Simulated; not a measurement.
# MoS2 (P6_3/mmc): relaxation of cell and ions in Python, part 2 of 2

The task is a relaxation of cell and ions, for MoS2 (P6_3/mmc), with the program through its Python package.

### Step 6. Again, from the shell

Run from a file, the same calculation prints its log.

Input file input.yaml:

```yaml
crystal:
  lattice:
    - [3.169, 0.0, 0.0]
    - [-1.5845, 2.74443, 0.0]
    - [0.0, 0.0, 12.324]
  atoms:
    - { symbol: Mo, position: [0.3333333333333, 0.6666666666667, 0.25] }
    - { symbol: Mo, position: [0.6666666666667, 0.3333333333333, 0.75] }
    - { symbol: S, position: [0.3333333333333, 0.6666666666667, 0.623] }
    - { symbol: S, position: [0.6666666666667, 0.3333333333333, 0.123] }
    - { symbol: S, position: [0.3333333333333, 0.6666666666667, 0.877] }
    - { symbol: S, position: [0.6666666666667, 0.3333333333333, 0.377] }
basis:
  ecutwfc: 510.0
kpoints:
  mp_grid: { grid: [9, 9, 2] }
hamiltonian:
  xc: pbe
  pseudopotentials: { kind: paw }
scf:
  convergence: { dr2_threshold: 1.0e-07 }
  occupations: { method: cold, width: 0.05 }
relax:
  f_tol: 0.03
  cell: { p_target: 2.0 }
output:
  eigenvalues: true
```

Started as:

```
> dft run input.yaml --threads 1 --pin off --max-ram 3072MiB --backend cpu --events-out ev --progress --plain --runs-dir out
```

Log:

```text
Warning: relax.cell: scf.convergence.dr2_threshold = 1e-7 eV (the SCF's general default) is looser than the 6e-10 eV advised for a relaxation that steers and ends on the stress (1e-10 eV for each atom of the cell: 6). What an SCF threshold leaves in a stress goes as its square root, and in the free energy as the threshold itself, and one threshold admits the most on a small cell: of the crystals measured, under no hybrid functional and no lock of the moments, on runs that ended without the residual-converged pass, on stresses that held no estimate of that error, the worst erred by over 100 MPa in a component at 1e-7 eV an atom and by under 5 at 1e-10. Set scf.convergence.dr2_threshold to 6e-10 eV or tighter. The threshold is an SCF's pass mark: one that does not reach it within its budget of iterations ends unconverged, or closes short of it on a stop that the run arms, and scf.convergence.dr2_threshold's page says what that costs each kind of run
Warning: RAYON_NUM_THREADS=1 ignored (pool sized by the plan → 1); use --threads N
The last accepted step is kept in <dir> (removed where the run ends without a failure and the disk answers)
Engine: dft, aarch64-unknown-linux-gnu
Pseudopotentials: kind: paw
Pseudopotential: Mo, paw, valence charge 14, recommended cutoff 420 eV (normal), Mo.paw
Pseudopotential: S, paw, valence charge 6, recommended cutoff 420 eV (normal), S.paw
Functional definition: PBE
  parameter kappa = 0.804
  parameter beta = 0.06672455060314922
  exchange = pbe_x(kappa = kappa, mu = beta*pi^2/3)
  correlation = pbe_c(beta = beta)
Crystal: 6 atoms, lattice volume = 107.183 Å³
Basis set: ecut = 510 eV, 2787 PW (Γ), exchange–correlation on 48×48×192 points (8 copies of the dense FFT grid, shifted against one another)
Bands: 32, of which v1, the nominal top of the filled ones, is band 26 counted from 1 (25 counted from 0)
Symmetry: 24 space group operations
Space group: P63/mmc (ITA 194), of the structure as read, at distance tolerance 4.8e-5 Å
k-points: 24 of 162
Non-local potential: Mo, projectors of the file, l = 0: 3, l = 1: 2, l = 2: 2, l = 3: 1
Non-local potential: S, projectors of the file, l = 0: 2, l = 1: 2, l = 2: 2
PAW form: soft (Blöchl's): semilocal exchange-correlation on the pseudo side does not see the compensation charge
PAW one-centre angular grid: Mo, 590 points (default); XC on 64 Gauss nodes
PAW one-centre angular grid: S, 110 points (default); XC on 64 Gauss nodes
Initial density: superposition of atomic densities (neutral atoms: chi_scale 0, normalization atom), corrected by the library's trained network
Initial wavefunctions: pseudopotential atomic-orbital guess
Functional: x = pbe(κ = 0.804, μ = 0.2195149727645171), c = pbe(β = 0.06672455060314922)
SCF iter   1: F=—  HF=-13525.530304 eV  |F-HF|=—  |Δ(HF+E_count)|=         —  Δρ=5.51e-3  dr2=7.55e-3  ethr=1.77e-3  ⟨swp⟩=6.5  Hψ=3323  notcnv=0
preconditioner: auto → Resta (q_TF=auto, 2.418 Å⁻¹)  ε∞=8.7  [insulator: Δε(μ)=0.963 eV  Ē_g=7.750 eV  σ=0.050 eV  W_gap=1.00  n_scr=26 (ndim 8)  ℏωp=21.5 eV  f_vac=0.015  D(μ)=-0.00/eV (n_scr^D=0)  ε∞_Penn≈8.7]
SCF iter   2: F=—  HF=-13525.539061 eV  |F-HF|=—  |Δ(HF+E_count)|=   8.76e-3  S|Δr|=    0.00e0  Δρ=3.14e-3  dr2=2.37e-3  ethr=1.45e-5  ⟨swp⟩=2.0  Hψ=1396  notcnv=0
SCF iter   3: F=—  HF=-13525.543899 eV  |F-HF|=—  |Δ(HF+E_count)|=   4.84e-3  S|Δr|=    0.00e0  Δρ=5.87e-4  dr2=8.67e-4  ethr=4.57e-6  ⟨swp⟩=2.0  Hψ=1121  notcnv=0
SCF iter   4: F=—  HF=-13525.543812 eV  |F-HF|=—  |Δ(HF+E_count)|=   8.73e-5  S|Δr|=    0.00e0  Δρ=1.20e-4  dr2=1.25e-5  ethr=1.67e-6  ⟨swp⟩=2.1  Hψ=977  notcnv=0
SCF iter   5: F=—  HF=-13525.543851 eV  |F-HF|=—  |Δ(HF+E_count)|=   3.88e-5  S|Δr|=    0.00e0  Δρ=4.50e-5  dr2=1.61e-6  ethr=2.40e-8  ⟨swp⟩=2.0  Hψ=1055  notcnv=0
SCF iter   6: F=-13525.543852 eV  HF=-13525.543852 eV  |F-HF|=1.49e-8  |Δ(HF+E_count)|=   1.73e-6  S|Δr|=    0.00e0  Δρ=8.26e-6  dr2=9.49e-8  ethr=1.92e-10  ⟨swp⟩=7.2  Hψ=3700  notcnv=0
SCF 1 converged in 6 iterations: F = -13525.543852 eV  dr2 = 9.49e-8
relax step   1: F+E_penalty+E_count = -13525.54385227 eV  Δ(F+E_penalty+E_count) = +0.000e0 eV  max|allowed force component| = 6.555e-2 eV/Å  Δτ_max = 0.0000 Å  P = +1.985 GPa  Ω = 107.183 Å³  (6 SCF iters, accepted)
Crystal: 6 atoms, lattice volume = 110.150 Å³
Basis set: ecut = 510 eV, 2837 PW (Γ), exchange–correlation on 48×48×192 points (8 copies of the dense FFT grid, shifted against one another)
Initial density: handed on by an earlier stage of this run
Initial wavefunctions: those handed on with the density
iter 1 solved again at ethr=2.94e-5 eV; its pass at ethr=3.10e-3 eV (dr2=1.53e-2 eV) is discarded
SCF iter   1: F=—  HF=-13525.586394 eV  |F-HF|=—  |Δ(HF+E_count)|=         —  Δρ=3.99e-3  dr2=1.53e-2  ethr=2.94e-5  ⟨swp⟩=2.0  Hψ=4370  notcnv=0
preconditioner: auto → Resta (q_TF=auto, 2.407 Å⁻¹)  ε∞=8.5  [insulator: Δε(μ)=1.077 eV  Ē_g=7.735 eV  σ=0.050 eV  W_gap=1.00  n_scr=26 (ndim 8)  ℏωp=21.2 eV  f_vac=0.026  D(μ)=0.00/eV (n_scr^D=0)  ε∞_Penn≈8.5]
SCF iter   2: F=—  HF=-13525.583969 eV  |F-HF|=—  |Δ(HF+E_count)|=   2.42e-3  S|Δr|=    0.00e0  Δρ=1.98e-3  dr2=4.29e-3  ethr=2.94e-5  ⟨swp⟩=2.8  Hψ=1159  notcnv=0
SCF iter   3: F=—  HF=-13525.583531 eV  |F-HF|=—  |Δ(HF+E_count)|=   4.39e-4  S|Δr|=    0.00e0  Δρ=1.04e-3  dr2=1.16e-3  ethr=8.25e-6  ⟨swp⟩=2.2  Hψ=973  notcnv=0
SCF iter   4: F=—  HF=-13525.583533 eV  |F-HF|=—  |Δ(HF+E_count)|=   2.40e-6  S|Δr|=    0.00e0  Δρ=1.96e-4  dr2=9.32e-5  ethr=2.23e-6  ⟨swp⟩=2.4  Hψ=1154  notcnv=0
SCF iter   5: F=—  HF=-13525.583600 eV  |F-HF|=—  |Δ(HF+E_count)|=   6.68e-5  S|Δr|=    0.00e0  Δρ=5.71e-5  dr2=9.71e-6  ethr=1.79e-7  ⟨swp⟩=2.0  Hψ=1104  notcnv=0
SCF iter   6: F=-13525.583607 eV  HF=-13525.583607 eV  |F-HF|=2.87e-7  |Δ(HF+E_count)|=   6.81e-6  S|Δr|=    0.00e0  Δρ=9.93e-6  dr2=8.99e-8  ethr=1.92e-10  ⟨swp⟩=5.4  Hψ=4110  notcnv=0
SCF 2 converged in 6 iterations: F = -13525.583607 eV  dr2 = 8.99e-8
relax step   2: F+E_penalty+E_count = -13525.58360716 eV  Δ(F+E_penalty+E_count) = -3.975e-2 eV  max|allowed force component| = 1.092e-1 eV/Å  Δτ_max = 0.0458 Å  P = +2.047 GPa  Ω = 110.150 Å³  energy of the carried Pulay correction = -1.551e-4 eV  (6 SCF iters, accepted)
Crystal: 6 atoms, lattice volume = 109.111 Å³
iter 1 solved again at ethr=3.53e-6 eV; its pass at ethr=3.10e-3 eV (dr2=1.84e-3 eV) is discarded
SCF iter   1: F=—  HF=-13525.573524 eV  |F-HF|=—  |Δ(HF+E_count)|=         —  Δρ=1.13e-3  dr2=1.67e-3  ethr=3.53e-6  ⟨swp⟩=2.0  Hψ=3949  notcnv=0
preconditioner: auto → Resta (q_TF=auto, 2.411 Å⁻¹)  ε∞=8.6  [insulator: Δε(μ)=1.066 eV  Ē_g=7.757 eV  σ=0.050 eV  W_gap=1.00  n_scr=26 (ndim 8)  ℏωp=21.3 eV  f_vac=0.021  D(μ)=-0.00/eV (n_scr^D=0)  ε∞_Penn≈8.6]
SCF iter   2: F=—  HF=-13525.573201 eV  |F-HF|=—  |Δ(HF+E_count)|=   3.23e-4  S|Δr|=    0.00e0  Δρ=6.09e-4  dr2=5.50e-4  ethr=3.22e-6  ⟨swp⟩=1.9  Hψ=1043  notcnv=0
SCF iter   3: F=—  HF=-13525.573088 eV  |F-HF|=—  |Δ(HF+E_count)|=   1.13e-4  S|Δr|=    0.00e0  Δρ=1.51e-4  dr2=4.02e-5  ethr=1.06e-6  ⟨swp⟩=2.0  Hψ=1080  notcnv=0
SCF iter   4: F=—  HF=-13525.573114 eV  |F-HF|=—  |Δ(HF+E_count)|=   2.67e-5  S|Δr|=    0.00e0  Δρ=1.05e-4  dr2=3.66e-5  ethr=7.73e-8  ⟨swp⟩=2.4  Hψ=1244  notcnv=0
SCF iter   5: F=—  HF=-13525.573112 eV  |F-HF|=—  |Δ(HF+E_count)|=   1.83e-6  S|Δr|=    0.00e0  Δρ=2.52e-5  dr2=8.35e-7  ethr=7.04e-8  ⟨swp⟩=2.2  Hψ=994  notcnv=0
SCF iter   6: F=-13525.573114 eV  HF=-13525.573114 eV  |F-HF|=5.54e-8  |Δ(HF+E_count)|=   1.12e-6  S|Δr|=    0.00e0  Δρ=4.14e-6  dr2=2.30e-8  ethr=1.92e-10  ⟨swp⟩=3.5  Hψ=3165  notcnv=0
SCF 3 converged in 6 iterations: F = -13525.573114 eV  dr2 = 2.30e-8
relax step   3: F+E_penalty+E_count = -13525.57311363 eV  Δ(F+E_penalty+E_count) = +1.049e-2 eV  max|allowed force component| = 5.781e-3 eV/Å  Δτ_max = 0.0142 Å  P = +2.088 GPa  Ω = 109.111 Å³  energy of the carried Pulay correction = -1.013e-4 eV  (6 SCF iters, accepted)
Crystal: 6 atoms, lattice volume = 109.144 Å³
iter 1 solved again at ethr=2.86e-7 eV; its pass at ethr=3.10e-3 eV (dr2=1.49e-4 eV) is discarded
SCF iter   1: F=—  HF=-13525.573664 eV  |F-HF|=—  |Δ(HF+E_count)|=         —  Δρ=1.98e-4  dr2=1.27e-4  ethr=2.86e-7  ⟨swp⟩=3.3  Hψ=4141  notcnv=0
preconditioner: auto → Resta (q_TF=auto, 2.411 Å⁻¹)  ε∞=8.6  [insulator: Δε(μ)=1.063 eV  Ē_g=7.751 eV  σ=0.050 eV  W_gap=1.00  n_scr=26 (ndim 8)  ℏωp=21.3 eV  f_vac=0.022  D(μ)=0.00/eV (n_scr^D=0)  ε∞_Penn≈8.6]
SCF iter   2: F=—  HF=-13525.573650 eV  |F-HF|=—  |Δ(HF+E_count)|=   1.42e-5  S|Δr|=    0.00e0  Δρ=1.03e-4  dr2=1.18e-5  ethr=2.45e-7  ⟨swp⟩=2.0  Hψ=976  notcnv=0
SCF iter   3: F=—  HF=-13525.573662 eV  |F-HF|=—  |Δ(HF+E_count)|=   1.17e-5  S|Δr|=    0.00e0  Δρ=5.07e-5  dr2=5.00e-6  ethr=2.26e-8  ⟨swp⟩=2.2  Hψ=1120  notcnv=0
SCF iter   4: F=-13525.573661 eV  HF=-13525.573661 eV  |F-HF|=2.87e-8  |Δ(HF+E_count)|=   6.23e-7  S|Δr|=    0.00e0  Δρ=9.44e-6  dr2=7.90e-8  ethr=1.92e-10  ⟨swp⟩=4.2  Hψ=3530  notcnv=0
SCF 4 converged in 4 iterations: F = -13525.573661 eV  dr2 = 7.90e-8
relax step   4: F+E_penalty+E_count = -13525.57366106 eV  Δ(F+E_penalty+E_count) = -5.474e-4 eV  max|allowed force component| = 3.647e-3 eV/Å  Δτ_max = 0.0010 Å  P = +1.969 GPa  Ω = 109.144 Å³  energy of the carried Pulay correction = -1.030e-4 eV  (4 SCF iters, accepted)
Crystal: 6 atoms, lattice volume = 109.101 Å³
iter 1 solved again at ethr=4.21e-9 eV; its pass at ethr=3.10e-3 eV (dr2=2.19e-6 eV) is discarded
SCF iter   1: F=—  HF=-13525.573117 eV  |F-HF|=—  |Δ(HF+E_count)|=         —  Δρ=4.38e-5  dr2=1.83e-6  ethr=4.21e-9  ⟨swp⟩=3.1  Hψ=4230  notcnv=0
preconditioner: auto → Resta (q_TF=auto, 2.411 Å⁻¹)  ε∞=8.6  [insulator: Δε(μ)=1.061 eV  Ē_g=7.751 eV  σ=0.050 eV  W_gap=1.00  n_scr=26 (ndim 8)  ℏωp=21.3 eV  f_vac=0.022  D(μ)=-0.00/eV (n_scr^D=0)  ε∞_Penn≈8.6]
SCF iter   2: F=—  HF=-13525.573133 eV  |F-HF|=—  |Δ(HF+E_count)|=   1.59e-5  S|Δr|=    0.00e0  Δρ=2.30e-5  dr2=5.50e-7  ethr=3.52e-9  ⟨swp⟩=3.0  Hψ=1237  notcnv=0
SCF iter   3: F=—  HF=-13525.573133 eV  |F-HF|=—  |Δ(HF+E_count)|=   1.74e-8  S|Δr|=    0.00e0  Δρ=1.12e-5  dr2=1.52e-7  ethr=1.06e-9  ⟨swp⟩=2.0  Hψ=984  notcnv=0
SCF iter   4: F=-13525.573133 eV  HF=-13525.573133 eV  |F-HF|=1.10e-8  |Δ(HF+E_count)|=   2.10e-8  S|Δr|=    0.00e0  Δρ=2.58e-6  dr2=1.09e-8  ethr=1.92e-10  ⟨swp⟩=4.0  Hψ=2550  notcnv=0
SCF 5 converged in 4 iterations: F = -13525.573133 eV  dr2 = 1.09e-8
relax step   5: F+E_penalty+E_count = -13525.57313325 eV  Δ(F+E_penalty+E_count) = +5.278e-4 eV  max|allowed force component| = 5.572e-4 eV/Å  Δτ_max = 0.0004 Å  P = +1.994 GPa  Ω = 109.101 Å³  energy of the carried Pulay correction = -1.008e-4 eV  (4 SCF iters, accepted)
Initial wavefunctions: pseudopotential atomic-orbital guess (no wavefunctions were taken with the density)
iter 1 solved again at ethr=1.11e-7 eV; its pass at ethr=3.10e-3 eV (dr2=5.79e-5 eV) is discarded
SCF iter   1: F=—  HF=-13525.573158 eV  |F-HF|=—  |Δ(HF+E_count)|=         —  Δρ=6.58e-5  dr2=1.21e-7  ethr=1.11e-7  ⟨swp⟩=3.6  Hψ=5742  notcnv=0
preconditioner: auto → Resta (q_TF=auto, 2.411 Å⁻¹)  ε∞=8.6  [insulator: Δε(μ)=1.061 eV  Ē_g=7.751 eV  σ=0.050 eV  W_gap=1.00  n_scr=26 (ndim 8)  ℏωp=21.3 eV  f_vac=0.022  D(μ)=0.00/eV (n_scr^D=0)  ε∞_Penn≈8.6]
SCF iter   2: F=-13525.573256 eV  HF=-13525.573235 eV  |F-HF|=2.05e-5  |Δ(HF+E_count)|=   7.71e-5  S|Δr|=    0.00e0  Δρ=3.33e-5  dr2=3.57e-8  ethr=1.92e-10  ⟨swp⟩=4.4  Hψ=3624  notcnv=0
SCF 6 converged in 2 iterations: F = -13525.573256 eV  dr2 = 3.57e-8
relax step   6: F+E_penalty+E_count = -13525.57325603 eV  Δ(F+E_penalty+E_count) = -1.228e-4 eV  max|allowed force component| = 5.802e-4 eV/Å  Δτ_max = 0.0000 Å  P = +1.994 GPa  Ω = 109.101 Å³  stress off target by 6.42e-3 GPa  SCF on the basis re-selected at this cell (its energy is not comparable with the rows above)  (2 SCF iters)
basis re-selected at this cell: Δ(F+E_penalty+E_count) = -1.228e-4 eV, ΔP = +0.001 GPa vs the last step (what re-selecting the basis moved, of the pressure what is left beyond the Pulay correction that the steps carried, after the strain that the cell walked since its last selection, with what the two solves' SCF thresholds leave and, on support functions, any second-order correction that the steps lacked; it is no measure of the basis error at this ecutwfc). This SCF's stress stands 6.42e-3 GPa from its target on what of the cell is left free (relax.cell.stress_tol is 5.00e-2 GPa) and its largest allowed force component is 5.80e-4 eV/Å (relax.f_tol is 3.00e-2 eV/Å): within both
SCF converged after 2 iterations
Stability not checked: this state was not tested for a lower state beside it, because cold or Methfessel-Paxton smearing, or corrected tetrahedra, fill the levels in a way that the test cannot read (fill_not_monotonic; see scf.lower_state_search)
Free energy (F): -13525.573256 eV
Harris-Foulkes:  -13525.573235 eV  (|F-HF|=2.05e-5)
Internal energy: -13525.573256 eV  (E = F + TS)
E sigma→0 (E₀):  -13525.573256 eV
Fermi energy:    11.100153 eV
Step filling:    the computed levels leave a gap of 1.0612 eV = 21.2 smearing widths at the electron count; against every level under it full and every level over it empty, smearing changes F+E_penalty+E_count by +1.21e-52 meV and its σ→0 estimate by -4.99e-50 meV
--- Per-component energies (eV) ---
  E_band       = -327.353501
  E_kinetic    = 1312.138975
  E_local      = -4089.811414  (includes V_loc(G=0)·N_el)
  E_nonlocal   = 398.345669
  E_hartree    = 1584.415036
  E_xc         = -757.116022
  E_vxc        = -810.160550  (∫ρ·V_xc dr)
  E_paw        = -8803.065053  (= ΣΔE_a)
  E_vpaw       = -306.692549  (= ΣTr[D̂ρ^β])
  E_aug_tail   = 0.000014  (compensation charges beyond the density's cutoff)
  E_ewald      = -3170.480461
  E_smearing   = 0.000000  (= −TS)
  E_closure    = 0.000000  (closes the sum)
  Σ components = -13525.573256   (vs F -13525.573256, Δ=0.00e0)
--- Forces (eV/Å), atoms counted from 1 ---
  atom   1  Mo    -0.00000000    -0.00000000     0.00000000
  atom   2  Mo     0.00000000     0.00000000     0.00000000
  atom   3  S     -0.00000000     0.00000000     0.00058023
  atom   4  S     -0.00000000    -0.00000000     0.00058023
  atom   5  S     -0.00000000     0.00000000    -0.00058023
  atom   6  S     -0.00000000    -0.00000000    -0.00058023
  max |Σ_I F_I| component: 8.10e-18 eV/Å
--- Stress (GPa, compression-positive) ---
        1.994543       0.000000       0.000000
        0.000000       1.994543       0.000000
        0.000000       0.000000       1.993582
  P = ⅓ Tr σ = 1.9942 GPa (19.942 kbar)
--- Band table (eV; the first three rows and the last of 24) ---
  k-point 0: bands = ["-50.9092", "-50.9092", "-25.0561", "-25.0561", "-24.8316", "-24.8316", "-24.8316", "-24.8316", "-4.3186", "-4.1071", "-3.0835", "-2.7320", "3.8251", "4.7047", "7.2175", "7.3359", "7.3359", "7.3456", "7.3456", "8.4394", "8.4394", "8.4740", "8.4740", "9.2603", "9.4780", "10.5373", "12.7205", "12.7205", "12.7423", "12.7423", "12.9064", "12.9064"]
  k-point 1: bands = ["-50.9092", "-50.9092", "-25.0561", "-25.0561", "-24.8316", "-24.8316", "-24.8316", "-24.8316", "-4.2254", "-4.2254", "-2.8970", "-2.8970", "4.2039", "4.2039", "7.3407", "7.3407", "7.3407", "7.3407", "8.0444", "8.0444", "8.4567", "8.4567", "8.4567", "8.4567", "10.2642", "10.2642", "12.7263", "12.7263", "12.7263", "12.7263", "12.9774", "12.9774"]
  k-point 2: bands = ["-50.9045", "-50.9045", "-25.0469", "-25.0469", "-24.8785", "-24.8785", "-24.8423", "-24.8423", "-4.1334", "-3.9243", "-2.9976", "-2.6648", "4.0341", "4.9067", "6.8586", "6.9374", "6.9603", "7.5231", "7.5403", "7.7918", "8.1551", "8.1959", "8.5902", "9.4789", "9.4809", "10.2151", "12.4892", "12.5293", "12.6250", "12.6943", "12.7273", "12.8537"]
  k-point 23: bands = ["-50.8642", "-50.8642", "-25.1255", "-25.1255", "-25.0808", "-25.0808", "-24.9669", "-24.9669", "-2.0217", "-2.0217", "-1.9686", "-1.9686", "4.4782", "4.4782", "5.2820", "5.2820", "5.8353", "5.8353", "6.2390", "6.2390", "7.1386", "7.1386", "7.7397", "7.7397", "9.9174", "9.9174", "11.6619", "11.6619", "12.9295", "12.9295", "13.4936", "13.4936"]
--- Relaxed structure (5 steps of the walk, 5 accepted, 1 SCFs on fresh bases) ---
  F+E_penalty+E_count = -13525.57325603 eV   max|allowed force component| = 5.802e-4 eV/Å   (the final SCF, on the basis selected at the relaxed cell)
  cell:  # Å, volume = 109.1014 Å³
    - [3.1670989130643425, 0.0, 0.0]
    - [-1.5835494565321713, 2.7427881150118036, 0.0]
    - [0.0, 0.0, 12.559623675508158]
  atoms:
    - { symbol: Mo, position: [0.3333333333333334, 0.6666666666666669, 0.24999999999999994] }
    - { symbol: Mo, position: [0.6666666666666669, 0.3333333333333334, 0.7499999999999999] }
    - { symbol: S, position: [0.3333333333333334, 0.6666666666666669, 0.6254520717261253] }
    - { symbol: S, position: [0.6666666666666669, 0.3333333333333334, 0.12545207172612538] }
    - { symbol: S, position: [0.3333333333333334, 0.6666666666666669, 0.8745479282738743] }
    - { symbol: S, position: [0.6666666666666669, 0.3333333333333334, 0.37454792827387456] }
```

Wall time 34 s (1 thread of Arm Neoverse V1, shared host); peak memory 0.41 GiB.

Script and command line differ by 0.000 meV in the energy.

### Step 7. Outcome

This closing draws on all 2 parts. Changes of volume or cell count from the first structure of part 1.

| quantity | value |
| --- | --- |
| free energy | -13525.5733 eV (-2254.2622 eV/atom) |
| moves of the relaxation | 4 |
| last largest force component | 0.0006 eV/Å |
| relaxed conventional cell | a = 3.167 Å, b = 3.167 Å, c = 12.560 Å, α = 90.00°, β = 90.00°, γ = 120.00° |
| space group at the end | P6_3/mmc |

What this shows: Over 4 moves the cell grew by 1.8 % in volume under the 2 GPa asked, and the space group stayed P6_3/mmc. Reading the output:
- No spin polarisation was allowed.
- The computed bands are complete only to about 1.6 eV above the Fermi level.
- Part of the cell is held or a pressure is applied, so the end point needn't be the zero-pressure lattice.
- At a fixed pressure a relaxation lowers the enthalpy F + PV, while F alone can rise.
- The zero of the levels is a convention of the potentials, so an absolute Fermi energy is no work function.
- Energies along a relaxation are free energies. Rows at an unchanged volume are solved on a plane-wave basis chosen afresh for that cell, so the energy jumps there and such rows are no steps of the walk.
- The structure is layered, and without a dispersion term the spacing of the layers is poorly determined.
- Symmetry holds the cell in this phase, whether or not it is the stable one at this pressure.
- An opening on this mesh may only mean that it misses a point where bands touch.
